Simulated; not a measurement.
# Al2Os: how the settings move a relaxation

Aim: see which settings change the result for Al2Os, by how much, and at what cost.

Program: an electronic-structure code. Level of theory: reference: DFT, r2SCAN, PAW with the program's default frozen-core files, scalar-relativistic; relaxation of cell and atoms. These are calculated values, not measurements.

## 1. Starting point

Symmetry: I4/mmm, No. 139, tetragonal system. The conventional cell has a = 3.155 Å, b = 3.155 Å, c = 8.303 Å, α = 90.00°, β = 90.00°, γ = 90.00°. Al (site symmetry 4mm) is surrounded by 5 Os at 2.60 to 2.81 Å and 5 Al at 2.67 to 2.68 Å. Os (site symmetry 4/mmm) is surrounded by 10 Al at 2.60 to 2.81 Å.

Coordinates:

```
CELL_PARAMETERS angstrom
-1.57766 1.57766 4.15127
1.57766 -1.57766 4.15127
1.57766 1.57766 -4.15127
ATOMIC_POSITIONS crystal
Al 0.33867 0.33867 0.00000
Al 0.66133 0.66133 0.00000
Os 0.00000 0.00000 0.00000
```

## 2. Baseline

input.yaml

```yaml
crystal:
  lattice:
    - [-1.5776634096, 1.5776634096, 4.1512701384]
    - [1.5776634096, -1.5776634096, 4.1512701384]
    - [1.5776634096, 1.5776634096, -4.1512701384]
  atoms:
    - { symbol: Al, position: [0.33866814, 0.33866814, 0.0] }
    - { symbol: Al, position: [0.66133186, 0.66133186, 0.0] }
    - { symbol: Os, position: [0.0, 0.0, 0.0] }
kpoints:
  mp_grid: { grid: [16, 16, 16] }
scf:
  occupations: { method: fermi_dirac, width: 0.08 }
hamiltonian:
  xc: r2scan
  pseudopotentials: { kind: paw }
relax:
  f_tol: 0.002
  max_steps: 80
  cell: {}
output:
  forces: true
  stress: true
```

The run is started by

```sh
$ dft run input.yaml --threads 2 --pin off --max-ram 5120MiB --backend cpu --events-out ev --progress --plain --runs-dir out
```

Excerpt of the output:

```text
[...]
Basis set: ecut = 500 eV, 1055 PW (Γ), FFT grids on a1+a3, a2+a3, a3, exchange–correlation on 96×96×144 points (64 copies of the dense FFT grid, shifted against one another)
[...]
k-points: 349 of 4096
[...]
SCF iter   1: F=—  HF=-12480.318966 eV  |F-HF|=—  |Δ(HF+E_count)|=         —  Δρ=9.93e-3  dr2=5.37e-2  dr2_τ=6.45e-2  ethr=1.77e-3  ⟨swp⟩=5.2  Hψ=28713  notcnv=0
preconditioner: auto → none  [insulator: Δε(μ)=0.394 eV  Ē_g=8.231 eV  σ=0.080 eV  W_gap=0.81  n_scr=10 (ndim 8)  ℏωp=21.6 eV  f_vac=0.000  D(μ)=0.02/eV (n_scr^D=0)  ε∞_Penn≈7.9]
SCF iter   2: F=—  HF=-12480.363867 eV  |F-HF|=—  |Δ(HF+E_count)|=   4.49e-2  Δρ=9.20e-3  dr2=6.30e-2  dr2_τ=1.21e-2  ethr=2.44e-4  ⟨swp⟩=2.0  Hψ=11784  notcnv=0
[...]
relax step   1: F+E_penalty+E_count = -12480.35171687 eV  Δ(F+E_penalty+E_count) = +0.000e0 eV  max|allowed force component| = 1.466e-3 eV/Å  Δτ_max = 0.0000 Å  P = +0.370 GPa  Ω = 41.330 Å³  (7 SCF iters, dr2 threshold 1.00e-7 eV, accepted)
[...]
relax step   2: F+E_penalty+E_count = -12480.35175855 eV  Δ(F+E_penalty+E_count) = -4.168e-5 eV  max|allowed force component| = 3.643e-3 eV/Å  Δτ_max = 0.0003 Å  P = -0.150 GPa  Ω = 41.433 Å³  energy of the carried Pulay correction = -3.089e-5 eV  (5 SCF iters
[...]
relax step   3: F+E_penalty+E_count = -12480.35178113 eV  Δ(F+E_penalty+E_count) = -2.258e-5 eV  max|allowed force component| = 4.834e-4 eV/Å  Δτ_max = 0.0000 Å  P = -0.001 GPa  Ω = 41.404 Å³  energy of the carried Pulay correction = -2.214e-5 eV  (3 SCF iters
[...]
SCF iter   3: F=—  HF=-12480.351803 eV  |F-HF|=—  |Δ(HF+E_count)|=   1.36e-8  Δρ=2.42e-6  dr2=1.03e-9  dr2_τ=2.36e-10  ethr=2.63e-10  ⟨swp⟩=2.1  Hψ=6916  notcnv=0
SCF iter   4: F=-12480.351803 eV  HF=-12480.351803 eV  |F-HF|=9.09e-12  |Δ(HF+E_count)|=  2.47e-10  Δρ=2.65e-7  dr2=1.61e-11  dr2_τ=6.29e-12  ethr=1.00e-12  ⟨swp⟩=4.1  Hψ=26999  notcnv=0
[...]
relax step   4: F+E_penalty+E_count = -12480.35180329 eV  Δ(F+E_penalty+E_count) = -2.216e-5 eV  max|allowed force component| = 5.591e-4 eV/Å  Δτ_max = 0.0000 Å  P = -0.001 GPa  Ω = 41.404 Å³  stress off target by 3.49e-3 GPa  SCF on the basis re-selected at t
[...]
SCF converged after 4 iterations
Free energy (F): -12480.351803 eV
[...]
E sigma→0 (E₀):  -12480.351593 eV
[...]
Fermi energy:    14.986818 eV
[...]
  P = ⅓ Tr σ = -0.0012 GPa (-0.012 kbar)
--- Relaxed structure (3 steps of the walk, 3 accepted, 1 SCFs on fresh bases) ---
[...]
```

It took 84 s on 2 threads of Intel Xeon at 2.50GHz (Skylake/Cascade Lake), shared host; peak memory 0.66 GiB.

## 3. A further run, with the input changed

Edit input.yaml of step 2 so:

```diff
@@ -10,5 +10,5 @@
 kpoints:
-  mp_grid: { grid: [16, 16, 16] }
+  mp_grid: { grid: [10, 10, 10] }
 scf:
-  occupations: { method: fermi_dirac, width: 0.08 }
+  occupations: { method: fixed }
 hamiltonian:
@@ -23 +23,7 @@
   stress: true
+  write_density: true
+  write_potential: true
+  elf: true
+  volumetric_format: npy
+basis:
+  ecutrho_ratio: 4
```

The run is started by

```sh
$ dft run input.yaml --threads 2 --pin off --max-ram 5120MiB --backend cpu --events-out ev --progress --plain --runs-dir out
```

Log (excerpt; [...] marks lines left out):

```text
[...]
Pseudopotentials: kind: paw
Pseudopotential: Al, paw, valence charge 3, recommended cutoff 500 eV (meta_gga), Al.paw
Pseudopotential: Os, paw, valence charge 16, recommended cutoff 500 eV (meta_gga), Os.paw
Functional definition: r2SCAN
[...]
Crystal: 3 atoms, lattice volume = 41.330 Å³
Basis set: ecut = 500 eV, 1055 PW (Γ), exchange–correlation on 144×144×144 points (64 copies of the dense FFT grid, shifted against one another)
Bands: 15, of which v1, the nominal top of the filled ones, is band 11 counted from 1 (10 counted from 0)
Symmetry: 16 space group operations
Space group: I4/mmm (ITA 139), of the structure as read, at distance tolerance 3.5e-5 Å
k-points: 102 of 1000
[...]
SCF iter   1: F=—  HF=-12480.318672 eV  |F-HF|=—  |Δ(HF+E_count)|=         —  Δρ=9.91e-3  dr2=5.29e-2  dr2_τ=6.44e-2  ethr=1.77e-3  ⟨swp⟩=4.7  Hψ=7274  notcnv=0  defer=164
[...]
relax step   1: F+E_penalty+E_count = -12480.35153539 eV  Δ(F+E_penalty+E_count) = +0.000e0 eV  max|allowed force component| = 2.519e-3 eV/Å  Δτ_max = 0.0000 Å  P = +0.368 GPa  Ω = 41.330 Å³  (7 SCF iters, dr2 threshold 1.00e-7 eV, accepted)
[...]
relax step   3: F+E_penalty+E_count = -12480.35159960 eV  Δ(F+E_penalty+E_count) = -2.260e-5 eV  max|allowed force component| = 3.666e-4 eV/Å  Δτ_max = 0.0000 Å  P = -0.002 GPa  Ω = 41.404 Å³  energy of the carried Pulay correction = -2.215e-5 eV  (2 SCF iters, dr2 threshold 7.56e-8 eV, accepted)
[...]
SCF converged after 5 iterations
Free energy (F): -12480.351622 eV
[...]
E sigma→0 (E₀):  -12480.351622 eV
Fermi energy:    14.784452 eV
[...]
--- Forces (eV/Å), atoms counted from 1 ---
  atom   1  Al     0.00000000     0.00000000     0.00038684
  atom   2  Al     0.00000000     0.00000000    -0.00038684
  atom   3  Os    -0.00000000     0.00000000     0.00000000
[...]
--- Stress (GPa, compression-positive) ---
       -0.003845       0.000000       0.000000
        0.000000      -0.003845       0.000000
        0.000000       0.000000       0.002942
  P = ⅓ Tr σ = -0.0016 GPa (-0.016 kbar)
--- Band table (eV; the first three rows and the last of 102) ---
  k-point 0: bands = ["-72.9660", "-31.8290", "-31.8290", "-31.6941", "2.6782", "8.7555", "10.6839", "12.6486", "12.6486", "12.8715", "13.9811", "18.1634", "19.3919", "20.7988", "20.7988"]
[...]
--- Relaxed structure (3 steps of the walk, 3 accepted, 1 SCFs on fresh bases) ---
  F+E_penalty+E_count = -12480.35162219 eV   max|allowed force component| = 3.868e-4 eV/Å   (the final SCF, on the basis selected at the relaxed cell)
  cell:  # Å, volume = 41.4038 Å³
    - [-1.5784257419876273, 1.5784257419876273, 4.154628735716161]
    - [1.5784257419876273, -1.5784257419876273, 4.154628735716161]
    - [1.5784257419876273, 1.5784257419876273, -4.154628735716161]
  atoms:
    - { symbol: Al, position: [0.3387028708151621, 0.3387028708151621, -6.169899205984032e-36] }
    - { symbol: Al, position: [0.6612971291848379, 0.6612971291848379, -5.733257695381398e-36] }
    - { symbol: Os, position: [4.3173470185620545e-36, 1.576186244483295e-35, 1.6213063520550435e-35] }
```

Wall time 38 s (2 threads of Intel Xeon at 2.50GHz (Skylake/Cascade Lake), shared host); peak memory 0.64 GiB.

## 4. A look at that input

This run ends as converged. That alone doesn't make the input a sound one.

Fixed occupations are right only where a gap separates filled from empty bands at every k-point. This system has one (0.50 eV on the mesh), so they are sound here.

The occupations need no remedy; a run with other occupations serves as a check.

Changing the k-point mesh, smearing and numerical grids leaves the energy as it was (0.0 meV/atom).

## 5. Side by side

```csv
run,ending,energy change,pressure (GPa),gap (eV),force (eV/Å),cycles,time
reference,converged,0,0.0,0.50,0.00,19,84 s
"1: mp_grid.grid [10, 10, 10], occupations.method fixed, ecutrho_ratio 4",converged,0.0 meV/atom (σ→0),0.0,0.50,0.00,19,38 s
```

Times don't compare one to one where runs were asked for different outputs or read a saved state (see the inputs); cycles may leave out searches for a lower state.

What this shows: Changing the k-point mesh, smearing and numerical grids leaves the energy as it was (0.0 meV/atom). The gap of the reference lacks spin-orbit coupling, though the cell holds Os.

The gaps are Kohn-Sham values of a semilocal functional, not quasiparticle or optical gaps. Such gaps usually fall short of the measured ones.
